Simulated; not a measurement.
MoPd under changes of volume

One of the cells (15.434 Å³/atom); the others are scaled copies at fixed shape and fractional positions:

```
Pd Mo
1.0
     2.79390    0.00000    0.00000
    -1.39695    2.41958    0.00000
     0.00000    0.00000    4.56637
Pd Mo
1 1
Direct
  0.33333 0.66667 0.00000
  0.66667 0.33333 0.50000
```

The cell comes from a database or a generator and needn't be the stable form of this composition.

- Program: an electronic-structure code
- Functional: PBEsol
- Potentials or basis: JTH PAW
- Cutoff: 1800 eV (not typed: the program's choice for these potentials)
- k mesh: 11 × 11 × 6
- Occupations: fermi-dirac, width 0.05 eV
- Spin: no spin polarisation

```tsv
volume (Å³/atom)	energy over the lowest point (meV/atom)	pressure (GPa)
14.508	?	?
14.817	0.00	-1.3
15.126	7.37	-6.1
15.434	23.51	-10.4
15.743	47.44	-14.2
16.052	78.25	-17.6
16.361	115.14	-20.5
```

**Question.** What does the run at 14.508 Å³/atom give?

**Answer.** Energy over the lowest point 2.54 meV/atom; pressure 4.1 GPa.

Worked out: A Birch-Murnaghan fit of order 3 (a polynomial in V^(-2/3)) to the other rows has its minimum at 14.74 Å³/atom, just outside them, with B0 = V·E''(V) = 254 GPa and B' = 4.9 at fixed shape and positions, which overstates the stiffness. It gives 2.58 meV/atom at 14.508 Å³/atom, against the run's 2.54, and -dE/dV = 4.1 GPa, against 4.1.

Energies are extrapolated to zero smearing.

Run times: 7 timed runs behind this (PBEsol single point; inputs of 2 atoms) needed 11 to 21 s of wall time each (median 16 s), on 2 threads of Intel Xeon Platinum 8488C (Sapphire Rapids). Launch command: `dft run input.yaml --threads 2 --pin off --max-ram 5632MiB --backend cpu --events-out ev --progress --plain --runs-dir out`. The hosts were shared with other jobs. The program was a development build.
